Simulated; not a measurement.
# The antimony atom (quartet): density functionals in def2-TZVP, part 2 of 2

The steps go on from the part before.

### 11 r2SCAN0 (unrestricted)

in.yaml

```yaml
crystal:
  periodic: [false, false, false]
  atoms:
    - {symbol: Sb, position_ang: [0.000000, 0.000000, 0.000000]}
basis:
  gaussian: {orbitals: def2-TZVP}
magnetization: {spin_polarized: true, initial_magnetization: 3}
hamiltonian: {xc: {name: r2SCAN0}}
```

The run is started by

```console
$ dft run in.yaml --threads 1 --pin off --events-out ev --progress --plain --max-ram 2393MiB
```

The log of the run (excerpt; [...] marks lines left out):

```text
Functional definition: r2SCAN0
  name "r2SCAN0"
  cite "Bursch, Neugebauer, Ehlert & Grimme, J. Chem. Phys. 156, 134105 (2022) doi:10.1063/5.0086040"
  cite "Furness, Kaplan, Ning, Perdew & Sun, J. Phys. Chem. Lett. 11, 8208 (2020) doi:10.1021/acs.jpclett.0c02405"
  cite "Furness, Kaplan, Ning, Perdew & Sun, J. Phys. Chem. Lett. 11, 9248 (2020) doi:10.1021/acs.jpclett.0c03077"
  parent r2scan
[...]
404 factors; their error is unknown
[...]
mean field -6538.45586305 eV, -240.2838210424 hartree, gradient 8.0e-6 eV, S^2 3.751590; 0 other end points of the search recorded, 0 dependent functions left out
reference -6538.45587188 eV, -240.2838213671 hartree; 13, 10 occupied and 37, 40 virtual orbitals, 404 factors
Total energy: -6538.45587188 eV, -240.2838213671 hartree
```

It took 0.66 s on 1 thread of Intel Xeon 6975P-C, shared host.

From the report: ⟨S²⟩ of the determinant 3.752 (pure quartet: 3.75).

### 12 BHLYP (unrestricted)

Edit in.yaml of step 11 so:

```diff
@@ -7,2 +7,2 @@
 magnetization: {spin_polarized: true, initial_magnetization: 3}
-hamiltonian: {xc: {name: r2SCAN0}}
+hamiltonian: {xc: {name: BHLYP}}
```

Same command.

The log of the run:

```text
Functional definition: BHLYP
  name "BHLYP"
  cite "Becke, J. Chem. Phys. 98, 1372 (1993) doi:10.1063/1.464304"
  cite "Becke, Phys. Rev. A 38, 3098 (1988) doi:10.1103/PhysRevA.38.3098"
  cite "Lee, Yang & Parr, Phys. Rev. B 37, 785 (1988) doi:10.1103/PhysRevB.37.785"
  parameter a = 0.5
  exchange = (1 - a)*b88_x + a*exact_x
  correlation = lyp_c
455 factors; their error is unknown
mean field evaluation 1: about -6534.4978 eV, gradient 2.3e0 eV
mean field evaluation 2: about -6534.5295 eV, gradient 1.1e0 eV
mean field evaluation 4: about -6534.5333 eV, gradient 3.0e-2 eV
mean field evaluation 8: about -6534.9306 eV, gradient 4.7e-4 eV
mean field -6534.93060497 eV, -240.1542701977 hartree, gradient 2.2e-6 eV, S^2 3.750737; 0 other end points of the search recorded, 0 dependent functions left out
reference -6534.93069988 eV, -240.1542736853 hartree; 13, 10 occupied and 37, 40 virtual orbitals, 455 factors
Total energy: -6534.93069988 eV, -240.1542736853 hartree
```

Wall time 0.36 s (1 thread of Intel Xeon 6975P-C, shared host).

From the report: ⟨S²⟩ of the determinant 3.751 (pure quartet: 3.75).

### 13 CAM-B3LYP (unrestricted)

Edit in.yaml of step 12 so:

```diff
@@ -7,2 +7,2 @@
 magnetization: {spin_polarized: true, initial_magnetization: 3}
-hamiltonian: {xc: {name: BHLYP}}
+hamiltonian: {xc: {name: CAM-B3LYP}}
```

Launched as before.

The log of the run (excerpt; [...] marks lines left out):

```text
Functional definition: CAM-B3LYP
  name "CAM-B3LYP"
  cite "Yanai, Tew & Handy, Chem. Phys. Lett. 393, 51 (2004) doi:10.1016/j.cplett.2004.06.011"
  cite "Iikura, Tsuneda, Yanai & Hirao, J. Chem. Phys. 115, 3540 (2001) doi:10.1063/1.1383587"
  cite "Becke, Phys. Rev. A 38, 3098 (1988) doi:10.1103/PhysRevA.38.3098"
  cite "Lee, Yang & Parr, Phys. Rev. B 37, 785 (1988) doi:10.1103/PhysRevB.37.785"
  cite "Vosko, Wilk & Nusair, Can. J. Phys. 58, 1200 (1980) doi:10.1139/p80-159"
[...]
  # Exact exchange under (alpha + beta erf(omega r))/r, Becke's under what is left of 1/r.
[...]
384 factors; their error is unknown
87 factors; integrals over basis functions are off by at most 3.3e-5 eV
[...]
mean field -6536.22876914 eV, -240.2019768509 hartree, gradient 6.9e-6 eV, S^2 3.750894; 0 other end points of the search recorded, 0 dependent functions left out
reference -6536.22883697 eV, -240.2019793438 hartree; 13, 10 occupied and 37, 40 virtual orbitals, 384 factors
Total energy: -6536.22883697 eV, -240.2019793438 hartree
```

It took 0.42 s on 1 thread of Intel Xeon 6975P-C, shared host.

From the report: ⟨S²⟩ of the determinant 3.751 (pure quartet: 3.75).

### 14 wB97X-V (unrestricted)

Edit in.yaml of step 13 so:

```diff
@@ -7,2 +7,2 @@
 magnetization: {spin_polarized: true, initial_magnetization: 3}
-hamiltonian: {xc: {name: CAM-B3LYP}}
+hamiltonian: {xc: {name: wB97X-V}}
```

Same command.

The log of the run (excerpt; [...] marks lines left out):

```text
Functional definition: wB97X-V
  name "wB97X-V"
  cite "Mardirossian & Head-Gordon, Phys. Chem. Chem. Phys. 16, 9904 (2014) doi:10.1039/C3CP54374A"
  cite "Becke, J. Chem. Phys. 107, 8554 (1997) doi:10.1063/1.475007"
  cite "Vydrov & Van Voorhis, J. Chem. Phys. 133, 244103 (2010) doi:10.1063/1.3521275"
[...]
      + integral(e_c_pw_opposite_spin*poly(b97_u_opposite, cos0, cos1)) + vv10(b, c)
384 factors; their error is unknown
82 factors; integrals over basis functions are off by at most 1.8e-4 eV
[...]
mean field -6535.77618900 eV, -240.1853448376 hartree, gradient 3.5e-5 eV, S^2 3.751099; 0 other end points of the search recorded, 0 dependent functions left out
reference -6535.77619077 eV, -240.1853449025 hartree; 13, 10 occupied and 37, 40 virtual orbitals, 384 factors
Total energy: -6535.77619077 eV, -240.1853449025 hartree
```

Run time: 1.1 s. Hardware: 1 thread of Intel Xeon 6975P-C, shared host.

From the report: ⟨S²⟩ of the determinant 3.751 (pure quartet: 3.75).

### 15 wB97M-V (unrestricted)

Edit in.yaml of step 14 so:

```diff
@@ -7,2 +7,3 @@
 magnetization: {spin_polarized: true, initial_magnetization: 3}
-hamiltonian: {xc: {name: wB97X-V}}
+hamiltonian: {xc: {name: wB97M-V}}
+output: {orbitals: {seedname: orbitals}}
```

The command is unchanged.

The log of the run (excerpt; [...] marks lines left out):

```text
Functional definition: wB97M-V
  name "wB97M-V"
  cite "Mardirossian & Head-Gordon, J. Chem. Phys. 144, 214110 (2016) doi:10.1063/1.4952647"
  cite "Becke, J. Chem. Phys. 107, 8554 (1997) doi:10.1063/1.475007"
  cite "Vydrov & Van Voorhis, J. Chem. Phys. 133, 244103 (2010) doi:10.1063/1.3521275"
  # Of w^i u^j: cxij and so on, Table III.
[...]
  gx(w, u) = 1 - cx + cx01*u + cx10*w
  gss(w, u) = css00 + css04*u^4 + css10*w + css20*w^2 + css43*w^4*u^3
  gos(w, u) = cos00 + cos10*w + (cos20 + cos21*u)*w^2 + (cos60 + cos61*u)*w^6
[...]
      + integral(e_c_pw_mod_opposite_spin*gos(b97_w_opposite, b97_u_opposite)) + vv10(b, c)
384 factors; their error is unknown
82 factors; integrals over basis functions are off by at most 1.8e-4 eV
[...]
mean field -6535.61220052 eV, -240.1793183722 hartree, gradient 5.1e-5 eV, S^2 3.751139; 0 other end points of the search recorded, 0 dependent functions left out
reference -6535.61222607 eV, -240.1793193109 hartree; 13, 10 occupied and 37, 40 virtual orbitals, 384 factors
Total energy: -6535.61222607 eV, -240.1793193109 hartree
```

It took 1.4 s on 1 thread of Intel Xeon 6975P-C, shared host.

From the report: ⟨S²⟩ of the determinant 3.751 (pure quartet: 3.75).

### 16 HSE06 (unrestricted)

Edit in.yaml of step 15 so:

```diff
@@ -7,3 +7,2 @@
 magnetization: {spin_polarized: true, initial_magnetization: 3}
-hamiltonian: {xc: {name: wB97M-V}}
-output: {orbitals: {seedname: orbitals}}
+hamiltonian: {xc: {name: HSE06}}
```

The command is unchanged.

The log of the run (excerpt; [...] marks lines left out):

```text
Functional definition: HSE06
  name "HSE06"
  cite "Heyd, Scuseria & Ernzerhof, J. Chem. Phys. 118, 8207 (2003) doi:10.1063/1.1564060"
  cite "Krukau, Vydrov, Izmaylov & Scuseria, J. Chem. Phys. 125, 224106 (2006) doi:10.1063/1.2404663"
  cite "Heyd & Scuseria, J. Chem. Phys. 120, 7274 (2004) doi:10.1063/1.1668634"
  cite "Ernzerhof & Perdew, J. Chem. Phys. 109, 3313 (1998) doi:10.1063/1.476928"
  cite "Perdew, Burke & Ernzerhof, Phys. Rev. Lett. 77, 3865 (1996) doi:10.1103/PhysRevLett.77.3865"
  parent pbe
[...]
  # The whole range is PBE's own exchange, as in plane waves. The composition of these papers is wPBEh.
[...]
404 factors; their error is unknown
29 factors; integrals over basis functions are off by at most 3.0e-6 eV
[...]
mean field -6536.76689953 eV, -240.2217527780 hartree, gradient 2.1e-6 eV, S^2 3.750991; 0 other end points of the search recorded, 0 dependent functions left out
reference -6536.76692656 eV, -240.2217537714 hartree; 13, 10 occupied and 37, 40 virtual orbitals, 404 factors
Total energy: -6536.76692656 eV, -240.2217537714 hartree
```

It took 0.42 s on 1 thread of Intel Xeon 6975P-C, shared host.

From the report: ⟨S²⟩ of the determinant 3.751 (pure quartet: 3.75).

### 17 B2PLYP (unrestricted)

Edit in.yaml of step 16 so:

```diff
@@ -7,2 +7,3 @@
 magnetization: {spin_polarized: true, initial_magnetization: 3}
-hamiltonian: {xc: {name: HSE06}}
+hamiltonian: {xc: {name: B2PLYP}}
+correlation: {electrons: outside_noble_gas}
```

Launched as before.

The log of the run (excerpt; [...] marks lines left out):

```text
Functional definition: B2PLYP
  name "B2PLYP"
  cite "Grimme, J. Chem. Phys. 124, 034108 (2006) doi:10.1063/1.2148954"
  cite "Becke, Phys. Rev. A 38, 3098 (1988) doi:10.1103/PhysRevA.38.3098"
  cite "Lee, Yang & Parr, Phys. Rev. B 37, 785 (1988) doi:10.1103/PhysRevB.37.785"
[...]
315 factors; integrals over basis functions are off by at most 1.1e-4 eV
[...]
mean field -6528.50620334 eV, -239.9181777923 hartree, gradient 2.7e-7 eV, S^2 3.751015; 0 other end points of the search recorded, 0 dependent functions left out
9 core orbitals not correlated: weight in the atoms' cores, before any rotation towards them, 1.000 or more for the frozen orbitals, at most 0.000 for the correlated occupied ones
reference -6528.50629273 eV, -239.9181810773 hartree; 4, 1 occupied and 37, 40 virtual orbitals, 315 factors
second order -2.01874831 eV of doubles, -0.00000000 eV of singles
Total energy: -6529.05135477 eV, -239.9382117380 hartree
```

It took 0.54 s on 1 thread of Intel Xeon 6975P-C, shared host.

From the report: ⟨S²⟩ of the determinant 3.751 (pure quartet: 3.75).

### 18 PBE-QIDH (unrestricted)

Edit in.yaml of step 17 so:

```diff
@@ -7,3 +7,3 @@
 magnetization: {spin_polarized: true, initial_magnetization: 3}
-hamiltonian: {xc: {name: B2PLYP}}
+hamiltonian: {xc: {name: PBE-QIDH}}
 correlation: {electrons: outside_noble_gas}
```

The command is unchanged.

The log of the run (excerpt; [...] marks lines left out):

```text
Functional definition: PBE-QIDH
  name "PBE-QIDH"
  cite "Brémond, Sancho-García, Pérez-Jiménez & Adamo, J. Chem. Phys. 141, 031101 (2014) doi:10.1063/1.4890314"
  cite "Perdew, Burke & Ernzerhof, Phys. Rev. Lett. 77, 3865 (1996) doi:10.1103/PhysRevLett.77.3865"
[...]
315 factors; integrals over basis functions are off by at most 1.1e-4 eV
[...]
mean field -6528.55868868 eV, -239.9201065929 hartree, gradient 9.2e-7 eV, S^2 3.751674; 0 other end points of the search recorded, 0 dependent functions left out
9 core orbitals not correlated: weight in the atoms' cores, before any rotation towards them, 1.000 or more for the frozen orbitals, at most 0.000 for the correlated occupied ones
reference -6528.55869711 eV, -239.9201069026 hartree; 4, 1 occupied and 37, 40 virtual orbitals, 315 factors
second order -1.86829488 eV of doubles, -0.00000000 eV of singles
Total energy: -6529.18146207 eV, -239.9429930928 hartree
```

It took 0.57 s on 1 thread of Intel Xeon 6975P-C, shared host.

From the report: ⟨S²⟩ of the determinant 3.752 (pure quartet: 3.75).

### 19 RPA-PBE

in.yaml

```yaml
crystal:
  periodic: [false, false, false]
  atoms:
    - {symbol: Sb, position_ang: [0.000000, 0.000000, 0.000000]}
basis:
  gaussian: {orbitals: def2-TZVP}
magnetization: {spin_polarized: true, initial_magnetization: 3}
hamiltonian: {xc: {name: PBE}}
correlation: {method: rpa, electrons: outside_noble_gas}
```

The command is unchanged.

The log of the run:

```text
Functional definition: PBE
  name "PBE"
  cite "Perdew, Burke & Ernzerhof, Phys. Rev. Lett. 77, 3865 (1996) doi:10.1103/PhysRevLett.77.3865"
  parent pbe
  parameter kappa = 0.804
  parameter beta = 0.06672455060314922
  exchange = pbe_x(kappa = kappa, mu = beta*pi^2/3)
  correlation = pbe_c(beta = beta)
315 factors; integrals over basis functions are off by at most 1.1e-4 eV
mean field evaluation 1: about -6536.3093 eV, gradient 2.5e0 eV
mean field evaluation 2: about -6536.3088 eV, gradient 2.5e0 eV
mean field evaluation 4: about -6536.3767 eV, gradient 5.0e-1 eV
mean field evaluation 8: about -6536.3770 eV, gradient 2.8e-4 eV
mean field -6536.37700127 eV, -240.2074242811 hartree, gradient 2.1e-6 eV, S^2 3.750741; 0 other end points of the search recorded, 0 dependent functions left out
9 core orbitals not correlated: weight in the atoms' cores, before any rotation towards them, 1.000 or more for the frozen orbitals, at most 0.000 for the correlated occupied ones
reference -6510.83245732 eV, -239.2686796059 hartree; 4, 1 occupied and 37, 40 virtual orbitals, 315 factors
Total energy: -6514.33152322 eV, -239.3972679057 hartree
```

It took 0.42 s on 1 thread of Intel Xeon 6975P-C, shared host.

From the report: ⟨S²⟩ of the determinant 3.751 (pure quartet: 3.75).

### 20 Side by side

```
functional  energy (eV)   ⟨S²⟩    time
     SPW92   -6526.0962  3.750  0.18 s
       PBE   -6536.3770  3.751  0.33 s
      BLYP   -6535.1807  3.750  0.33 s
    revPBE   -6537.9160  3.751   0.3 s
    r2SCAN   -6539.1725  3.752  0.69 s
    B97M-V   -6536.2877  3.751   1.1 s
      PBE0   -6536.7962  3.751  0.33 s
     B3LYP   -6538.7270  3.751  0.33 s
   r2SCANh   -6538.8839  3.752  0.72 s
   r2SCAN0   -6538.4559  3.752  0.66 s
     BHLYP   -6534.9307  3.751  0.36 s
 CAM-B3LYP   -6536.2288  3.751  0.42 s
   wB97X-V   -6535.7762  3.751   1.1 s
   wB97M-V   -6535.6122  3.751   1.4 s
     HSE06   -6536.7669  3.751  0.42 s
    B2PLYP   -6529.0514  3.751  0.54 s
  PBE-QIDH   -6529.1815  3.752  0.57 s
   RPA-PBE   -6514.3315  3.751  0.42 s
```

Orbital levels of the runs that wrote orbitals: PBE HOMO -5.45, LUMO -3.50 eV; PBE0 HOMO -6.51, LUMO -2.59 eV; wB97M-V HOMO -8.45, LUMO -0.90 eV.

### 21 Results

What follows sums up all 2 parts.

```
                quantity                        value
spread of total energies                      24.8 eV
       quickest, slowest  SPW92 0.18 s, wB97M-V 1.4 s
```

Total energies of different functionals can't be ranked; only differences within one functional count. These atomic energies are the zero for atomisation energies at the same level.
